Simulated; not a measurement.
# S2NO: ab initio molecular dynamics

Aim: for S2NO, follow short trajectories in a supercell.

Program: an electronic-structure code. Level of theory: DFT PBE+D3(BJ), scalar-relativistic, plane waves, PAW. These are calculated values, not measurements.

1 further run of the same task is left out (set aside as unsound or not needed).

### Step 1. The system as given

The structure is triclinic, space group P-1 (No. 2). The conventional cell has a = 4.119 Å, b = 7.877 Å, c = 10.381 Å, α = 111.23°, β = 92.89°, γ = 102.18°. Around S (site symmetry 1) lie 1 N at 1.68 Å. S (site symmetry 1) has 1 O at 1.48 Å and 1 N at 1.55 Å as nearest neighbours. Around N (site symmetry 1) lie 2 S at 1.55 to 1.68 Å. O (site symmetry 1) has 1 S at 1.48 Å as nearest neighbours.

As a file:

```cif
data_structure
_symmetry_space_group_name_H-M 'P-1'
_symmetry_Int_Tables_number 2
_cell_length_a 4.1189
_cell_length_b 7.8773
_cell_length_c 10.3815
_cell_angle_alpha 111.235
_cell_angle_beta 92.888
_cell_angle_gamma 102.182
_cell_volume 303.91
loop_
_atom_site_label
_atom_site_type_symbol
_atom_site_symmetry_multiplicity
_atom_site_Wyckoff_symbol
_atom_site_fract_x
_atom_site_fract_y
_atom_site_fract_z
_atom_site_occupancy
S1 S 2 i 0.27585 0.97695 0.63992 1
S2 S 2 i 0.00499 0.20677 0.28679 1
S3 S 2 i 0.73798 0.64505 0.31115 1
S4 S 2 i 0.11292 0.75368 0.97290 1
N1 N 2 i 0.21639 0.84974 0.86918 1
N2 N 2 i 0.14897 0.17396 0.71873 1
O1 O 2 i 0.80042 0.60162 0.92901 1
O2 O 2 i 0.50934 0.64766 0.41712 1
```

It goes back to an entry of the Materials Project, which need not be the stable form.

It is built from the cell relaxed beforehand with the same method (18.99 Å³/atom).

### Step 2. Reference: the perfect supercell

input.yaml reads:

```yaml
crystal:
  lattice:
    - [2.4133431933, 7.7114792164, -0.1798013335]
    - [8.2376363972, 0.0459617774, -0.0127756118]
    - [0.4872723521, 3.742367121, -9.671226319]
  atoms:
    - { symbol: S, position: [0.9769512037, 0.6494511678, 0.3600828854] }
    - { symbol: S, position: [0.9769512037, 0.1494511678, 0.3600828854] }
    - { symbol: S, position: [0.2067707848, 0.8991117864, 0.7132057649] }
    - { symbol: S, position: [0.2067707848, 0.3991117864, 0.7132057649] }
    - { symbol: S, position: [0.7932292152, 0.1008882136, 0.2867942351] }
    - { symbol: S, position: [0.7932292152, 0.6008882136, 0.2867942351] }
    - { symbol: S, position: [0.645052055, 0.0464653623, 0.6888474661] }
    - { symbol: S, position: [0.645052055, 0.5464653622, 0.6888474661] }
    - { symbol: S, position: [0.7536828149, 0.679617597, 0.0270973517] }
    - { symbol: S, position: [0.7536828149, 0.179617597, 0.0270973517] }
    - { symbol: S, position: [0.2463171851, 0.320382403, 0.9729026483] }
    - { symbol: S, position: [0.2463171851, 0.820382403, 0.9729026483] }
    - { symbol: S, position: [0.354947945, 0.9535346378, 0.3111525339] }
    - { symbol: S, position: [0.354947945, 0.4535346378, 0.3111525339] }
    - { symbol: S, position: [0.0230487963, 0.3505488322, 0.6399171146] }
    - { symbol: S, position: [0.0230487963, 0.8505488322, 0.6399171146] }
    - { symbol: "N", position: [0.8497393486, 0.6833230205, 0.1308175855] }
    - { symbol: "N", position: [0.8497393486, 0.1833230205, 0.1308175855] }
    - { symbol: "N", position: [0.1739569247, 0.9875075446, 0.2812741342] }
    - { symbol: "N", position: [0.1739569247, 0.4875075446, 0.2812741342] }
    - { symbol: "N", position: [0.8260430753, 0.0124924553, 0.7187258658] }
    - { symbol: "N", position: [0.8260430753, 0.5124924554, 0.7187258658] }
    - { symbol: "N", position: [0.1502606514, 0.3166769795, 0.8691824145] }
    - { symbol: "N", position: [0.1502606514, 0.8166769795, 0.8691824145] }
    - { symbol: O, position: [0.6016164375, 0.0994017596, 0.0709854789] }
    - { symbol: O, position: [0.6016164375, 0.5994017596, 0.0709854789] }
    - { symbol: O, position: [0.6476593106, 0.9308394672, 0.5828796342] }
    - { symbol: O, position: [0.6476593106, 0.4308394672, 0.5828796342] }
    - { symbol: O, position: [0.3983835625, 0.9005982404, 0.9290145211] }
    - { symbol: O, position: [0.3983835625, 0.4005982405, 0.9290145211] }
    - { symbol: O, position: [0.3523406894, 0.0691605328, 0.4171203658] }
    - { symbol: O, position: [0.3523406894, 0.5691605328, 0.4171203658] }
  symmetry: { detect: false }
basis:
  ecutwfc: 420
kpoints:
  mp_grid: { grid: [2, 2, 2], shift: [0.5, 0.5, 0.5] }
hamiltonian:
  xc: pbe
  dispersion: d3bj
scf:
  occupations: { method: gaussian, width: 0.02 }
output:
  forces: true
  stress: true
  eigenvalues: true
```

Command:

```sh
dft run input.yaml --threads 4 --pin off --max-ram 2560MiB --backend cpu --events-out ev --progress --plain --runs-dir out
```

Standard output (excerpt; [...] marks lines left out):

```text
[...]
Pseudopotentials: kind: paw
Pseudopotential: S, paw, valence charge 6, recommended cutoff 420 eV (normal), S.paw
Pseudopotential: N, paw, valence charge 5, recommended cutoff 420 eV (normal), N.paw
Pseudopotential: O, paw, valence charge 6, recommended cutoff 420 eV (normal), O.paw
Functional definition: PBE
[...]
Crystal: 32 atoms, lattice volume = 607.814 Å³
Basis set: ecut = 420 eV, 11893 PW (Γ), exchange–correlation on 120×120×144 points (8 copies of the dense FFT grid, shifted against one another)
Bands: 124, of which v1, the nominal top of the filled ones, is band 92 counted from 1 (91 counted from 0)
Symmetry: 1 space group operations
k-points: 4 of 8 (time reversal used)
[...]
SCF iter   1: F=—  HF=-22031.714165 eV  |F-HF|=—  |Δ(HF+E_count)|=         —  Δρ=7.53e-3  dr2=5.77e-1  ethr=1.77e-3  ⟨swp⟩=7.0  Hψ=2269  notcnv=0  defer=21
[...]
SCF iter  10: F=-22031.575628 eV  HF=-22031.575628 eV  |F-HF|=6.37e-8  |Δ(HF+E_count)|=   5.39e-7  Δρ=3.41e-6  dr2=9.01e-8  ethr=5.43e-11  ⟨swp⟩=9.5  Hψ=2047  notcnv=0
[...]
SCF converged after 10 iterations
Free energy (F): -22031.575628 eV
[...]
E sigma→0 (E₀):  -22031.575628 eV
Fermi energy:    3.231862 eV
[...]
--- Forces (eV/Å), atoms counted from 1 ---
  atom   1  S      0.00120914    -0.00064323     0.00176326
  atom   2  S      0.00120913    -0.00064357     0.00176352
  atom   3  S      0.00042647     0.00121331    -0.00134454
  atom   4  S      0.00042574     0.00121293    -0.00134498
  atom   5  S     -0.00042647    -0.00121159     0.00134275
  atom   6  S     -0.00042688    -0.00121184     0.00134241
  atom   7  S     -0.00092315     0.00222470    -0.00290669
  atom   8  S     -0.00092339     0.00222406    -0.00290632
[...]
--- Stress (GPa, compression-positive) ---
       -0.014621       0.004717      -0.002706
        0.004717      -0.009013      -0.000568
       -0.002706      -0.000567      -0.013715
  P = ⅓ Tr σ = -0.0124 GPa (-0.124 kbar)
--- Band table (eV) ---
[...]
```

Wall time 6.4 s (4 threads of Intel Xeon at 2.30GHz, shared host); peak memory 1.6 GiB.

### Step 3. Dynamics at 300 K

58 steps of 2 fs with a Langevin thermostat, velocities drawn for 300 K, at 1.00 times the reference volume.

input.yaml, as its differences from that of step 2:

```diff
@@ -38,3 +38,2 @@
     - { symbol: O, position: [0.3523406894, 0.5691605328, 0.4171203658] }
-  symmetry: { detect: false }
 basis:
@@ -47,3 +46,5 @@
 scf:
-  occupations: { method: gaussian, width: 0.02 }
+  occupations: { method: fermi_dirac, width: 0.0259 }
+  lower_state_search: "off"
+  convergence: { dr2_threshold: 1.0e-07 }
 output:
@@ -51,2 +52,9 @@
   stress: true
-  eigenvalues: true
+md:
+  timestep: 2.0
+  n_steps: 58
+  ensemble: nvt_langevin
+  temperature: 300.0
+  initial_velocities: maxwell_boltzmann
+  seed: 54271
+  friction: 0.02
```

Command:

```sh
dft run input.yaml --threads 4 --pin off --max-ram 2560MiB --backend cpu --events-out ev --progress --plain --runs-dir out
```

Standard output (excerpt; [...] marks lines left out):

```text
Warning: md: disabling space-group detection — thermal motion breaks the input geometry's symmetry, so no spatial operation reduces the k-mesh or symmetrises the density; time reversal is kept, so that k and −k are solved as one point where they differ and the mesh holds both, and exact [...]
Warning: output.stress: scf.convergence.dr2_threshold = 1e-7 eV (the SCF's general default) is looser than the 3.2e-9 eV advised for a printed stress (1e-10 eV for each atom of the cell: 32). What an SCF threshold leaves in a stress goes as its square root, and in the free energy as the [...]
[... 5 set-up lines as earlier in the session ...]
[...]
Crystal: 32 atoms, lattice volume = 607.814 Å³
Basis set: ecut = 420 eV, 11893 PW (Γ), exchange–correlation on 120×120×144 points (8 copies of the dense FFT grid, shifted against one another)
Bands: 124, of which v1, the nominal top of the filled ones, is band 92 counted from 1 (91 counted from 0)
[... 1 set-up line as earlier in the session ...]
k-points: 4 of 8 (time reversal used)
[...]
SCF iter   1: F=—  HF=-22031.714190 eV  |F-HF|=—  |Δ(HF+E_count)|=         —  Δρ=7.53e-3  dr2=5.77e-1  ethr=1.77e-3  ⟨swp⟩=7.0  Hψ=2269  notcnv=0  defer=21
[...]
md step     0: t =     0.00 fs  T =   290.6 K  F+E_penalty+E_count = -22031.57562845 eV  E_kin = 1.202118 eV  P_inst = 0.1988 GPa  (10 SCF iters)
[...]
md step     1: t =     2.00 fs  T =   294.5 K  F+E_penalty+E_count = -22031.51793201 eV  E_kin = 1.218314 eV  P_inst = 0.3928 GPa  (9 SCF iters)
[...]
SCF iter   8: F=—  HF=-22031.365807 eV  |F-HF|=—  |Δ(HF+E_count)|=   2.75e-7  Δρ=6.40e-6  dr2=3.26e-7  ethr=2.15e-9  ⟨swp⟩=2.8  Hψ=843  notcnv=0
```

### Step 4. More of the same log: dynamics (nvt_langevin) at 300 K, volume x 1.0

The log, continued (excerpt; [...] marks lines left out):

```text
SCF iter   9: F=-22031.365808 eV  HF=-22031.365808 eV  |F-HF|=2.07e-8  |Δ(HF+E_count)|=   2.41e-7  Δρ=2.45e-6  dr2=4.47e-8  ethr=5.43e-11  ⟨swp⟩=4.0  Hψ=1532  notcnv=0
[...]
md step     2: t =     4.00 fs  T =   257.4 K  F+E_penalty+E_count = -22031.36580753 eV  E_kin = 1.064819 eV  P_inst = 0.6054 GPa  (9 SCF iters)
[...]
md step    16: t =    32.00 fs  T =   239.3 K  F+E_penalty+E_count = -22031.10213763 eV  E_kin = 0.989633 eV  P_inst = -0.3855 GPa  (8 SCF iters)
[...]
md step    30: t =    60.00 fs  T =   244.7 K  F+E_penalty+E_count = -22030.76934147 eV  E_kin = 1.012307 eV  P_inst = 0.3540 GPa  (9 SCF iters)
[...]
md step    44: t =    88.00 fs  T =   347.7 K  F+E_penalty+E_count = -22030.82886341 eV  E_kin = 1.438050 eV  P_inst = -0.1581 GPa  (8 SCF iters)
[...]
SCF converged after 10 iterations
Free energy (F): -22030.301739 eV
[...]
E sigma→0 (E₀):  -22030.301739 eV
Fermi energy:    3.232467 eV
[...]
--- Forces (eV/Å), atoms counted from 1 ---
  atom   1  S      0.71932021    -0.48112678    -0.47884398
  atom   2  S     -0.00500980    -0.66366630     0.48673131
  atom   3  S      0.87131976    -0.13147712     0.29520125
  atom   4  S      0.64364609     0.69473780     0.07862775
  atom   5  S     -0.71123490    -0.46191589    -1.65860226
  atom   6  S     -0.06887128     0.13970578     0.74520467
  atom   7  S     -0.56796699    -1.72590749     0.39856015
  atom   8  S     -0.86469671    -1.55423362     2.01649657
[...]
--- Stress (GPa, compression-positive) ---
        0.796071      -0.026086       1.062112
       -0.026085       1.169901       1.086700
        1.062111       1.086699      -0.207056
  P = ⅓ Tr σ = 0.5863 GPa (5.863 kbar)
--- MD trajectory: 58 steps, t = 0.0 → 116.0 fs ---
  final state: T = 315.5 K   F+E_penalty+E_count = -22030.30173886 eV   E_kin = 1.304834 eV
```

Wall time 4.8 min (4 threads of Intel Xeon at 2.30GHz, shared host); peak memory 1.8 GiB.

### Step 5. The trajectory in numbers

Every 3 steps (energy changes from step 0; pressure with its kinetic part):

```csv
time (fs),T (K),potential (meV/atom),pressure (GPa)
0.0,291,0.0,0.2
6.0,225,11.8,0.8
12.0,199,18.4,0.5
18.0,175,17.7,-0.2
24.0,184,21.4,-0.2
30.0,235,15.9,-0.3
36.0,240,17.3,-0.4
42.0,216,21.0,-0.5
48.0,217,24.0,-0.1
54.0,212,26.2,0.3
60.0,245,25.2,0.4
66.0,224,26.2,-0.1
72.0,284,25.5,-0.7
78.0,290,27.1,-0.8
84.0,330,26.7,-0.3
90.0,342,24.0,-0.1
96.0,302,32.2,0.3
102.0,362,30.4,0.6
108.0,321,38.6,0.8
114.0,264,44.7,0.9
```

Frames as positions (Å) and forces (eV/Å):

```xyz
32
Lattice="2.413 7.711 -0.180 8.238 0.046 -0.013 0.487 3.742 -9.671" Properties=species:S:1:pos:R:3:forces:R:3 pbc="T T T" time_fs=116.0 T_K=316
S     7.833    8.942   -3.469    0.719   -0.481   -0.479
S     3.728    8.984   -3.841   -0.005   -0.664    0.487
S     8.186    4.391   -7.016    0.871   -0.131    0.295
S     4.406    4.250   -7.094    0.644    0.695    0.079
S     2.830    7.343   -2.914   -0.711   -0.462   -1.659
S     6.872    7.234   -2.879   -0.069    0.140    0.745
S     2.237    7.566   -6.538   -0.568   -1.726    0.399
S     6.213    7.609   -6.661   -0.865   -1.554    2.016
S     7.291    5.889   -0.301    0.295    0.969   -0.212
S     3.202    6.033   -0.451   -0.184    0.396   -0.396
S     3.729    5.724   -9.463   -1.368   -1.134   -0.540
S     7.663    5.813   -9.486    0.105   -0.911    0.100
S     8.775    3.952   -3.156   -0.945   -0.582    0.591
S     4.656    3.983   -2.945   -0.539    2.338    0.304
S     3.578    2.707   -6.161   -0.465   -0.387    0.611
S     7.406    2.744   -6.045   -0.033   -0.613   -0.873
N     7.528    7.030   -1.324    0.232   -0.058   -0.313
N     3.545    7.155   -1.506    0.851   -0.308    1.649
N     8.477    2.390   -3.003    0.687    2.180    0.034
N     4.562    2.507   -2.710   -0.418   -1.706    0.310
N     2.361    9.022   -6.921   -0.204    2.258    0.012
N     6.759    9.021   -6.923   -0.716    0.542   -0.395
N     3.531    4.508   -8.493    0.195    0.363   -0.277
N     7.433    4.657   -8.460   -0.719    0.080   -0.161
O     2.060    5.151   -0.810    0.204   -0.034    0.162
O     6.234    4.923   -0.608   -0.464   -0.761   -0.114
O     9.537    7.134   -5.493    0.401    0.514   -0.498
O     5.216    7.309   -5.515    1.522    0.858   -2.160
O     8.848    6.660   -9.291    0.180    0.408    0.225
O     4.699    6.784   -9.220    0.753    0.505    0.693
O     1.689    4.369   -3.939    0.256   -0.363   -0.236
O     5.681    4.604   -3.800    0.355   -0.371   -0.401
```

Pair distribution functions g(r) over the second half, up to half the cell's height:

```csv
r (Å),N-S,O-S,S-S,N-O
1.35,0.0,0.0,0.0,0.0
1.45,0.4,11.8,0.0,0.0
1.55,12.0,2.2,0.0,0.0
1.65,7.9,0.0,0.0,0.0
1.75,3.1,0.0,0.0,0.0
1.85,0.0,0.0,0.0,0.0
1.95,0.0,0.0,0.7,0.0
2.05,0.0,0.0,2.2,0.0
2.15,0.0,0.0,0.6,0.0
2.25,0.0,0.0,0.1,0.0
2.35,0.0,0.0,0.0,0.0
2.45,0.0,0.0,0.0,0.2
2.55,0.0,0.0,0.0,4.1
2.65,0.0,0.0,0.0,4.3
2.75,0.1,0.1,0.3,0.3
2.85,0.6,0.1,2.3,0.0
2.95,2.0,0.5,1.0,0.0
3.05,0.8,1.4,0.0,0.0
3.15,0.0,3.8,0.0,0.5
3.25,0.8,2.8,0.0,0.7
3.35,1.1,3.0,0.0,1.1
3.45,1.2,1.3,0.2,1.4
```

### Step 6. A check of the last frame with more k-points

input.yaml reads:

```yaml
crystal:
  lattice:
    - [2.4133431933, 7.7114792164, -0.1798013335]
    - [8.2376363972, 0.0459617774, -0.0127756118]
    - [0.4872723521, 3.742367121, -9.671226319]
  atoms:
    - { symbol: S, position: [0.9910829425, 0.6404241066, 0.3394256697] }
    - { symbol: S, position: [0.980324511, 0.1429258606, 0.3787146883] }
    - { symbol: S, position: [0.2146072669, 0.888303558, 0.7203089661] }
    - { symbol: S, position: [0.1946176175, 0.4346808525, 0.7293226365] }
    - { symbol: S, position: [0.812823454, 0.0884829265, 0.2860578087] }
    - { symbol: S, position: [0.7976312632, 0.5838250481, 0.2821235119] }
    - { symbol: S, position: [0.6588616415, 0.0392546642, 0.6636934088] }
    - { symbol: S, position: [0.6555427359, 0.5222140049, 0.6758805924] }
    - { symbol: S, position: [0.7517707674, 0.6638726571, 0.0163161061] }
    - { symbol: S, position: [0.7658012767, 0.1624742539, 0.0321690673] }
    - { symbol: S, position: [0.2681289718, 0.3165756927, 0.9730226348] }
    - { symbol: S, position: [0.2760297423, 0.7917717187, 0.9746781913] }
    - { symbol: S, position: [0.3522383767, 0.9432196501, 0.318562165] }
    - { symbol: S, position: [0.3697489264, 0.4392821126, 0.2970791373] }
    - { symbol: S, position: [0.0402138452, 0.3849990849, 0.6357899025] }
    - { symbol: S, position: [0.0484240798, 0.8480163339, 0.6229988148] }
    - { symbol: "N", position: [0.8493310541, 0.6579555249, 0.1202372201] }
    - { symbol: "N", position: [0.8590980976, 0.1703537099, 0.1394871986] }
    - { symbol: "N", position: [0.1554812175, 0.9653680131, 0.3063541538] }
    - { symbol: "N", position: [0.1882635444, 0.4822551657, 0.2760889835] }
    - { symbol: "N", position: [0.8301146787, 0.0019596524, 0.7001484646] }
    - { symbol: "N", position: [0.8270878679, 0.5367749017, 0.6997388155] }
    - { symbol: "N", position: [0.1580763058, 0.3305442119, 0.8748063042] }
    - { symbol: "N", position: [0.1766901298, 0.7990379377, 0.8704171403] }
    - { symbol: O, position: [0.6327661957, 0.0604755088, 0.0718995145] }
    - { symbol: O, position: [0.6103146475, 0.5749655004, 0.0507272058] }
    - { symbol: O, position: [0.6504203214, 0.9343379148, 0.5546028898] }
    - { symbol: O, position: [0.6750601528, 0.4024785852, 0.557126199] }
    - { symbol: O, position: [0.3962359079, 0.9017444106, 0.9521671806] }
    - { symbol: O, position: [0.4188212788, 0.3917985313, 0.9450442231] }
    - { symbol: O, position: [0.3718466053, 0.0724564085, 0.4002905585] }
    - { symbol: O, position: [0.4070571988, 0.5476785111, 0.3846338503] }
basis:
  ecutwfc: 420
kpoints:
  mp_grid: { grid: [4, 4, 4] }
hamiltonian:
  xc: pbe
  dispersion: d3bj
scf:
  occupations: { method: fermi_dirac, width: 0.0259 }
output:
  forces: true
  stress: true
  eigenvalues: true
  populations: true
```

Command:

```sh
dft run input.yaml --threads 4 --pin off --max-ram 2560MiB --backend cpu --events-out ev --progress --plain --runs-dir out
```

Standard output (excerpt; [...] marks lines left out):

```text
[...]
[... 5 set-up lines as earlier in the session ...]
[...]
Crystal: 32 atoms, lattice volume = 607.814 Å³
Basis set: ecut = 420 eV, 11893 PW (Γ), exchange–correlation on 120×120×144 points (8 copies of the dense FFT grid, shifted against one another)
Bands: 124, of which v1, the nominal top of the filled ones, is band 92 counted from 1 (91 counted from 0)
[... 1 set-up line as earlier in the session ...]
Space group: P1 (ITA 1), of the structure as read, at distance tolerance 8.5e-5 Å
k-points: 36 of 64 (time reversal used)
[...]
  P = ⅓ Tr σ = 0.5867 GPa (5.867 kbar)
--- Band table (eV; the first three rows and the last of 36) ---
[...]
--- Löwdin populations: 32 sites ---
  site symbol       q [e]
     0      S      5.5916
     1      S      5.6064
     2      S      5.5688
     3      S      5.5707
     4      S      5.4970
     5      S      5.5871
     6      S      4.7054
     7      S      4.7835
     8      S      4.7100
     9      S      4.7891
    10      S      4.7110
    11      S      4.7178
    12      S      4.7734
    13      S      4.6826
    14      S      5.6015
    15      S      5.6574
    16      N      5.6154
    17      N      5.6130
    18      N      5.6007
    19      N      5.6302
    20      N      5.5992
    21      N      5.5847
    22      N      5.6103
    23      N      5.6212
    24      O      6.6619
    25      O      6.6597
    26      O      6.6412
    27      O      6.6311
    28      O      6.6419
    29      O      6.6331
    30      O      6.6343
    31      O      6.6565
  spilling = 0.018545 (of n_electrons = 184.000000)
```

It took 80 s on 4 threads of Intel Xeon at 2.30GHz, shared host; peak memory 2.1 GiB.

Site by site:

```csv
atom,Löwdin electrons
S1,5.59
S2,5.61
S3,5.57
S4,5.57
S5,5.50
S6,5.59
S7,4.71
S8,4.78
S9,4.71
S10,4.79
S11,4.71
S12,4.72
S13,4.77
S14,4.68
S15,5.60
S16,5.66
N17,5.62
N18,5.61
N19,5.60
N20,5.63
N21,5.60
N22,5.58
N23,5.61
N24,5.62
O25,6.66
O26,6.66
O27,6.64
O28,6.63
O29,6.64
O30,6.63
O31,6.63
O32,6.66
```

The Löwdin counts miss 3.41 of the 184 electrons, which the atomic orbitals do not span, so they are no charges.

Against the trajectory's mesh the free energy moves by +0.0 meV/atom and the forces by up to 0.005 eV/Å.

(Part 1 of 2 ends here.)
